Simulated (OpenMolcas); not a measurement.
**Pd⁵⁺ among point charges: CASSCF and CASPT2 levels and susceptibility**

How does a field of 2 point charges split the states of Pd⁵⁺, and what χT follows?

The numbers are computed with OpenMolcas 26.06 (state-averaged CASSCF and CASPT2, spin-orbit coupling by RASSI with atomic mean-field integrals), except any that are marked as measured or tabulated.

### Step 1. What is computed

```
Species                           : Pd⁵⁺ (palladium, Z = 46, 41 electrons)
Basis                             : ANO-RCC-VTZP [7s6p4d2f1g], 68 functions
Scalar Hamiltonian                : DKH2, point nucleus
Inactive shells                   : 1s 2s 2p 3s 3p 3d 4s 4p
Active space                      : 5 electrons in 5 orbitals (4d)
Some configurations of this space : 4d5
Orbitals                          : optimised for each spin and parity, averaged over all roots
```

The outer shells:

4d5
```
4d [↑ ][↑ ][↑ ][↑ ][↑ ]
```

The ion sits among 2 point charges of -2 e arranged as a linear pair (D∞h), 2.16 Å from the ion.

The work runs as a chain of OpenMolcas steps in one folder; each step below is one input file. Labels, J, g values, rates, χT and fits are worked out afterwards by a script from the matrices that RASSI stores. The input lists half of the charges; inversion (Group=XYZ) makes the rest.

### Step 2. GATEWAY and SEWARD: basis and integrals

Input file a.inp:

```
&GATEWAY
Coord
1

Pd 0.0 0.0 0.0
Basis=ANO-RCC-VTZP
Group=XYZ
NoMove
AngMom=0.0 0.0 0.0
AMFI
XField
1 Angstrom 0
0.000000 0.000000 2.160000 -2.000000
&SEWARD
```

What it wrote:

```text
Basis set label: PD.ANO-RCC...7S6P4D2F1G.

      Electronic valence basis set:
      ------------------
      Associated Effective Charge  46.000000 au
      Associated Actual Charge     46.000000 au
      Nuclear Model: Point charge

      Shell  nPrim  nBasis  Cartesian Spherical Contaminant
         s      21       7        X
         p      18       6        X
         d      13       4                 X
         f       6       2                 X
         g       4       1                 X
                  Relativistic Douglas-Kroll-Hess integrals:
                    - DKH order of Hamiltonian: 2
                    - DKH order of Properties : 0
                  Atomic mean-field integrals
```

### Step 3. CASSCF: sextets of even parity, 1 root

Input file a.inp:

```
&RASSCF
FileOrb=start.orb
Symmetry=1
Spin=6
nActEl=5 0 0
Inactive=9 9
Ras2=5 0
CIRoot=1 1 1
SDav=1
CIMx=300
Iter=120 100
PrWF=0.3
OrbListing=Nothing
MaxOrb=0
>>> COPY $Project.JobIph JOB001
```

start.orb holds the contracted functions of the basis, ordered by shell, or the orbitals of the step before.

What it wrote, shortened:

```text
[...]
      Number of active orbitals                  5
[...]
      Spin quantum number                      2.5
[...]
      Active orbitals                            5   0
[...]
      Number of CSFs                             1
      Number of root(s) required                 1
[...]
      Convergence after  8 iterations
[...]
      Natural orbitals and occupation numbers for root  1
      sym 1:   1.000000   1.000000   1.000000   1.000000   1.000000
::    RASSCF root number  1 Total energy:  -5040.84413041
```

### Step 4. CASSCF: quartets of even parity, 24 roots

Input file a.inp:

```
&RASSCF
FileOrb=start.orb
Symmetry=1
Spin=4
nActEl=5 0 0
Inactive=9 9
Ras2=5 0
CIRoot=24 24 1
SDav=24
CIMx=300
Iter=120 100
PrWF=0.3
OrbListing=Nothing
MaxOrb=0
>>> COPY $Project.JobIph JOB002
```

What it wrote, shortened:

```text
[...]
      Number of active orbitals                  5
[...]
      Spin quantum number                      1.5
[...]
      Active orbitals                            5   0
[...]
      Number of CSFs                            24
      Number of root(s) required                24
[...]
      Convergence after  7 iterations
[...]
      Natural orbitals and occupation numbers for root  1
      sym 1:   1.000000   1.000000   0.390585   1.000000   1.609415
      Natural orbitals and occupation numbers for root  2
      sym 1:   1.609415   1.000000   0.390585   1.000000   1.000000
      Natural orbitals and occupation numbers for root  3
      sym 1:   1.285340   0.714660   1.000000   0.714660   1.285340
::    RASSCF root number  1 Total energy:  -5040.70970441
::    RASSCF root number  2 Total energy:  -5040.70970441
::    RASSCF root number  3 Total energy:  -5040.70513526
[...]
::    RASSCF root number 21 Total energy:  -5040.58507865
::    RASSCF root number 22 Total energy:  -5040.58507865
::    RASSCF root number 23 Total energy:  -5040.56897168
::    RASSCF root number 24 Total energy:  -5040.56897168
```

### Step 5. CASSCF: doublets of even parity, 75 roots

Input file a.inp:

```
&RASSCF
FileOrb=start.orb
Symmetry=1
Spin=2
nActEl=5 0 0
Inactive=9 9
Ras2=5 0
CIRoot=75 75 1
SDav=75
CIMx=300
Iter=120 100
PrWF=0.3
OrbListing=Nothing
MaxOrb=0
>>> COPY $Project.JobIph JOB003
```

What it wrote, shortened:

```text
[...]
      Number of active orbitals                  5
[...]
      Spin quantum number                      0.5
[...]
      Active orbitals                            5   0
[...]
      Number of CSFs                            75
      Number of root(s) required                75
[...]
      Convergence after  7 iterations
[...]
      Natural orbitals and occupation numbers for root  1
      sym 1:   1.211327   0.869134   0.839078   0.869134   1.211327
      Natural orbitals and occupation numbers for root  2
      sym 1:   1.194302   1.016759   0.788602   0.805800   1.194538
      Natural orbitals and occupation numbers for root  3
      sym 1:   1.194302   1.016759   0.788602   0.805800   1.194538
::    RASSCF root number  1 Total energy:  -5040.63810994
::    RASSCF root number  2 Total energy:  -5040.63773286
::    RASSCF root number  3 Total energy:  -5040.63773286
[...]
::    RASSCF root number 27 Total energy:  -5040.60499398
::    RASSCF root number 28 Total energy:  -5040.60132912
::    RASSCF root number 29 Total energy:  -5040.60132912
::    RASSCF root number 30 Total energy:  -5040.59085558
```

### Step 6. RASSI: spin-orbit coupling between the states

Input file a.inp:

```
&RASSI
NrOfJobIphs=3 1 24 75
1
1 2 3 4 5 6 7 8 9 10 11 12 13 14 15 16 17 18 19 20 21 22 23 24
1 2 3 4 5 6 7 8 9 10 11 12 13 14 15 16 17 18 19 20 21 22 23 24 25 26 27
28 29 30 31 32 33 34 35 36 37 38 39 40 41 42 43 44 45 46 47 48 49 50 51
52 53 54 55 56 57 58 59 60 61 62 63 64 65 66 67 68 69 70 71 72 73 74 75
IphNames
JOB001
JOB002
JOB003
EJob
SpinOrbit
DIPRint=1.0
SOCoupling=1000.0
Subsets=2
Property=9
'ANGMOM' 1 'ANGMOM' 2 'ANGMOM' 3 'MLTPL  1' 1 'MLTPL  1' 2 'MLTPL  1' 3
'AMFI' 1 'AMFI' 2 'AMFI' 3
SOProperty=3
'ANGMOM' 1 'ANGMOM' 2 'ANGMOM' 3
```

What it wrote:

```text
SPIN-FREE ENERGIES:
  (Shifted by EMIN (a.u.) =      -5040.8441304087)

 SF State       Relative EMIN(au)   Rel lowest level(eV)    D:o, cm**(-1)      L_eff

     1             0.0000000000        0.0000000000              0.0000         0.0
     2             0.1344260015        3.6579178492          29503.0971         3.7
     3             0.1344260015        3.6579178492          29503.0971         3.7
     4             0.1389951501        3.7822507168          30505.9093         3.9
     5             0.1389951501        3.7822507168          30505.9093         3.9
     6             0.1445834712        3.9343166802          31732.4040         3.9
     7             0.1445834712        3.9343166802          31732.4040         3.9
     8             0.1496100972        4.0710981403          32835.6209         4.0
     9             0.1501223379        4.0850369201          32948.0448         4.0
    10             0.1501223379        4.0850369201          32948.0448         4.0
    11             0.1519908995        4.1358830731          33358.1466         1.6
    12             0.1519908995        4.1358830731          33358.1466         1.6
    13             0.1714958695        4.6666403442          37638.9927         2.5
    14             0.1714958695        4.6666403442          37638.9927         2.5
    15             0.1754942920        4.7754429636          38516.5450         1.0
    16             0.1855026708        5.0477848248          40713.1303         2.0
    17             0.2027467069        5.5170189512          44497.7588         1.8
    18             0.2027467069        5.5170189512          44497.7588         1.8
    26             0.2060204652        5.6061024524          45216.2656         5.9
    27             0.2063975469        5.6163633690          45299.0255         5.9
    28             0.2063975469        5.6163633690          45299.0255         5.9
    29             0.2065486793        5.6204758900          45332.1952         5.7
    30             0.2065486793        5.6204758900          45332.1952         5.7
    31             0.2078706753        5.6564492345          45622.3398         5.9
    32             0.2078706753        5.6564492345          45622.3398         5.9
    33             0.2086285244        5.6770713589          45788.6685         5.9
    34             0.2086285244        5.6770713589          45788.6685         5.9
    35             0.2091172160        5.6903693355          45895.9239         5.9
    36             0.2091172160        5.6903693355          45895.9239         5.9
    37             0.2156644514        5.8685286877          47332.8760         6.0
    38             0.2156644514        5.8685286877          47332.8760         6.0
    39             0.2280875995        6.2065797678          50059.4418         3.4
    40             0.2280875995        6.2065797678          50059.4418         3.4
    41             0.2298862182        6.2555226747          50454.1930         3.5
    42             0.2314229476        6.2973392141          50791.4661         2.5
    43             0.2314229476        6.2973392141          50791.4661         2.5
    44             0.2349380568        6.3929902069          51562.9434         3.5
    45             0.2349380568        6.3929902069          51562.9434         3.5
    46             0.2350348366        6.3956237192          51584.1841         3.9
    47             0.2350348366        6.3956237192          51584.1841         3.9
Eigenvalues of complex Hamiltonian:
   -----------------------------------
  (Shifted by EMIN (a.u.) =      -5040.8441304087)

 SO State       Relative EMIN(au)   Rel lowest level(eV)    D:o, cm**(-1)     J-value

     1            -0.0024636964        0.0000000000              0.0000         1.2
     2            -0.0024636964        0.0000000000              0.0000         1.2
     3            -0.0023607464        0.0028014125             22.5949         2.1
     4            -0.0023607464        0.0028014125             22.5949         2.1
     5            -0.0023099725        0.0041830412             33.7385         2.5
     6            -0.0023099725        0.0041830412             33.7385         2.5
     7             0.1250266559        3.4691892181          27980.8981         2.2
     8             0.1250266559        3.4691892181          27980.8981         2.2
     9             0.1258719411        3.4921906021          28166.4167         2.7
    10             0.1258719411        3.4921906021          28166.4167         2.7
    11             0.1301689276        3.6091175606          29109.4963         2.6
    12             0.1301689276        3.6091175606          29109.4963         2.6
    13             0.1341356877        3.7170586019          29980.0995         2.8
    14             0.1341356877        3.7170586019          29980.0995         2.8
    15             0.1360653322        3.7695669029          30403.6075         3.5
    16             0.1360653322        3.7695669029          30403.6075         3.5
    17             0.1360783346        3.7699207179          30406.4612         3.3
    18             0.1360783346        3.7699207179          30406.4612         3.3
    19             0.1375584724        3.8101973184          30731.3139         3.4
    20             0.1375584724        3.8101973184          30731.3139         3.4
    21             0.1387881557        3.8436587058          31001.1982         4.1
    22             0.1387881557        3.8436587058          31001.1982         4.1
    23             0.1395980772        3.8656977923          31178.9554         3.9
    24             0.1395980772        3.8656977923          31178.9554         3.9
    25             0.1402454401        3.8833134330          31321.0351         3.5
    26             0.1402454401        3.8833134330          31321.0351         3.5
    27             0.1419504844        3.9297100522          31695.2491         4.1
    28             0.1419504844        3.9297100522          31695.2491         4.1
    29             0.1420405826        3.9321617499          31715.0234         2.2
    30             0.1420405826        3.9321617499          31715.0234         2.2
    31             0.1447042926        4.0046449906          32299.6401         3.9
    32             0.1447042926        4.0046449906          32299.6401         3.9
    33             0.1448372824        4.0082638279          32328.8280         3.5
    34             0.1448372824        4.0082638279          32328.8280         3.5
    35             0.1467198022        4.0594898034          32741.9934         4.3
    36             0.1467198022        4.0594898034          32741.9934         4.3
    37             0.1471351916        4.0707931240          32833.1608         2.7
    38             0.1471351916        4.0707931240          32833.1608         2.7
    39             0.1477595003        4.0877814278          32970.1807         1.9
    40             0.1477595003        4.0877814278          32970.1807         1.9
    41             0.1481195259        4.0975782235          33049.1972         3.7
Weights of the five most important spin-orbit-free states for each spin-orbit state.

 SO State  Total energy (au)           Spin-free states, spin, and weights
 -------------------------------------------------------------------------------------------------------
    1        -0.002464       1 2.5  0.9848   12 1.5  0.0053   11 1.5  0.0053   17 1.5  0.0020   18 1.5  0.0020
    2        -0.002464       1 2.5  0.9848   12 1.5  0.0053   11 1.5  0.0053   18 1.5  0.0020   17 1.5  0.0020
    3        -0.002361       1 2.5  0.9862   15 1.5  0.0051   12 1.5  0.0028   11 1.5  0.0028   18 1.5  0.0014
    4        -0.002361       1 2.5  0.9862   15 1.5  0.0051   12 1.5  0.0028   11 1.5  0.0028   18 1.5  0.0014
    5        -0.002310       1 2.5  0.9868   15 1.5  0.0076   11 1.5  0.0016   12 1.5  0.0016   18 1.5  0.0011
    6        -0.002310       1 2.5  0.9868   15 1.5  0.0076   11 1.5  0.0016   12 1.5  0.0016   17 1.5  0.0011
    7         0.125027       2 1.5  0.3005    3 1.5  0.3005   12 1.5  0.0982   11 1.5  0.0982    4 1.5  0.0633
    8         0.125027       2 1.5  0.3005    3 1.5  0.3005   12 1.5  0.0982   11 1.5  0.0982    4 1.5  0.0633
    9         0.125872       2 1.5  0.4325    3 1.5  0.4325    5 1.5  0.0508    4 1.5  0.0508   14 1.5  0.0060
   10         0.125872       2 1.5  0.4325    3 1.5  0.4325    5 1.5  0.0508    4 1.5  0.0508   14 1.5  0.0060
   11         0.130169       3 1.5  0.3514    2 1.5  0.3514    4 1.5  0.0755    5 1.5  0.0755   11 1.5  0.0568
   12         0.130169       3 1.5  0.3514    2 1.5  0.3514    4 1.5  0.0755    5 1.5  0.0755   12 1.5  0.0568
```

Time for these steps: 16 s (1 thread, shared host).

States without spin-orbit coupling:

```csv
state,degeneracy,E (cm-1),free-ion L (%)
6Sigma,1,0,S (100)
4Delta,2,29503,G (76)
4Phi,2,30506,G (91)
4Pi,2,31732,G (94)
4Sigma,1,32836,G (100)
4Gamma,2,32948,G (100)
4Pi,2,33358,P (54)
4Delta,2,37639,D (75)
4Sigma,1,38517,P (100)
4Sigma,1,40713,D (100)
4Pi,2,44498,D (48)
2Sigma,1,45216,I (93)
2Pi,2,45299,I (93)
2Gamma,2,45332,I (79)
2Delta,2,45622,I (95)
2Phi,2,45789,I (91)
2H,2,45896,I (90)
2I,2,47333,I (100)
2Delta,2,50059,D (41)
2Sigma,1,50454,F (78)
2Pi,2,50791,D (52)
2Phi,2,51563,F (78)
2Pi,2,51584,H (36)
2Gamma,2,52084,G (51)
```

With spin-orbit coupling:

```csv
E (cm-1),Degeneracy,2S+1,g
0.0,2,6,0.00 0.00 9.98
22.6,2,6,0.00 0.00 5.99
33.7,2,6,2.00 5.99 5.99
27981,2,4,0.00 0.00 6.09
28166,2,4,0.00 0.00 9.75
29109,2,4,0.00 0.00 1.95
29980,2,4,0.00 0.00 11.93
30404,2,4,0.00 0.00 8.17
30406,2,4,0.04 0.04 1.85
30731,2,4,0.00 0.00 4.25
31001,2,4,0.00 0.00 7.78
31179,2,4,0.00 0.00 1.98
31321,2,4,0.00 0.00 2.37
31695,2,4,0.31 1.98 1.98
31715,2,4,0.00 0.00 7.51
32300,2,4,1.36 1.36 3.60
32329,2,4,0.00 0.00 4.20
32742,2,4,1.95 3.94 3.94
32833,2,4,0.00 0.00 2.31
32970,2,4,0.00 0.00 13.95
33049,2,4,0.00 0.00 5.36
33163,2,4,0.00 0.00 6.13
33194,2,4,0.00 0.00 10.03
33699,2,4,0.01 1.01 1.01
```

The table of states holds 24 of 58 computed; the rest, higher up, is left out. Principal g values are given for doublets only; a zero marks a field direction without first-order Zeeman splitting.

Powder χT (cm³ K/mol): 3.27 at 2 K, 3.50 at 5 K, 3.81 at 10 K, 4.14 at 20 K, 4.32 at 50 K, 4.35 at 100 K, 4.36 at 150 K, 4.36 at 200 K, 4.36 at 250 K, 4.36 at 300 K.

(Part 1 of 2 ends here.)

Of two timed runs behind this, the shorter took 8.8 s of wall time and the longer 16 s, on one thread (processor not recorded).
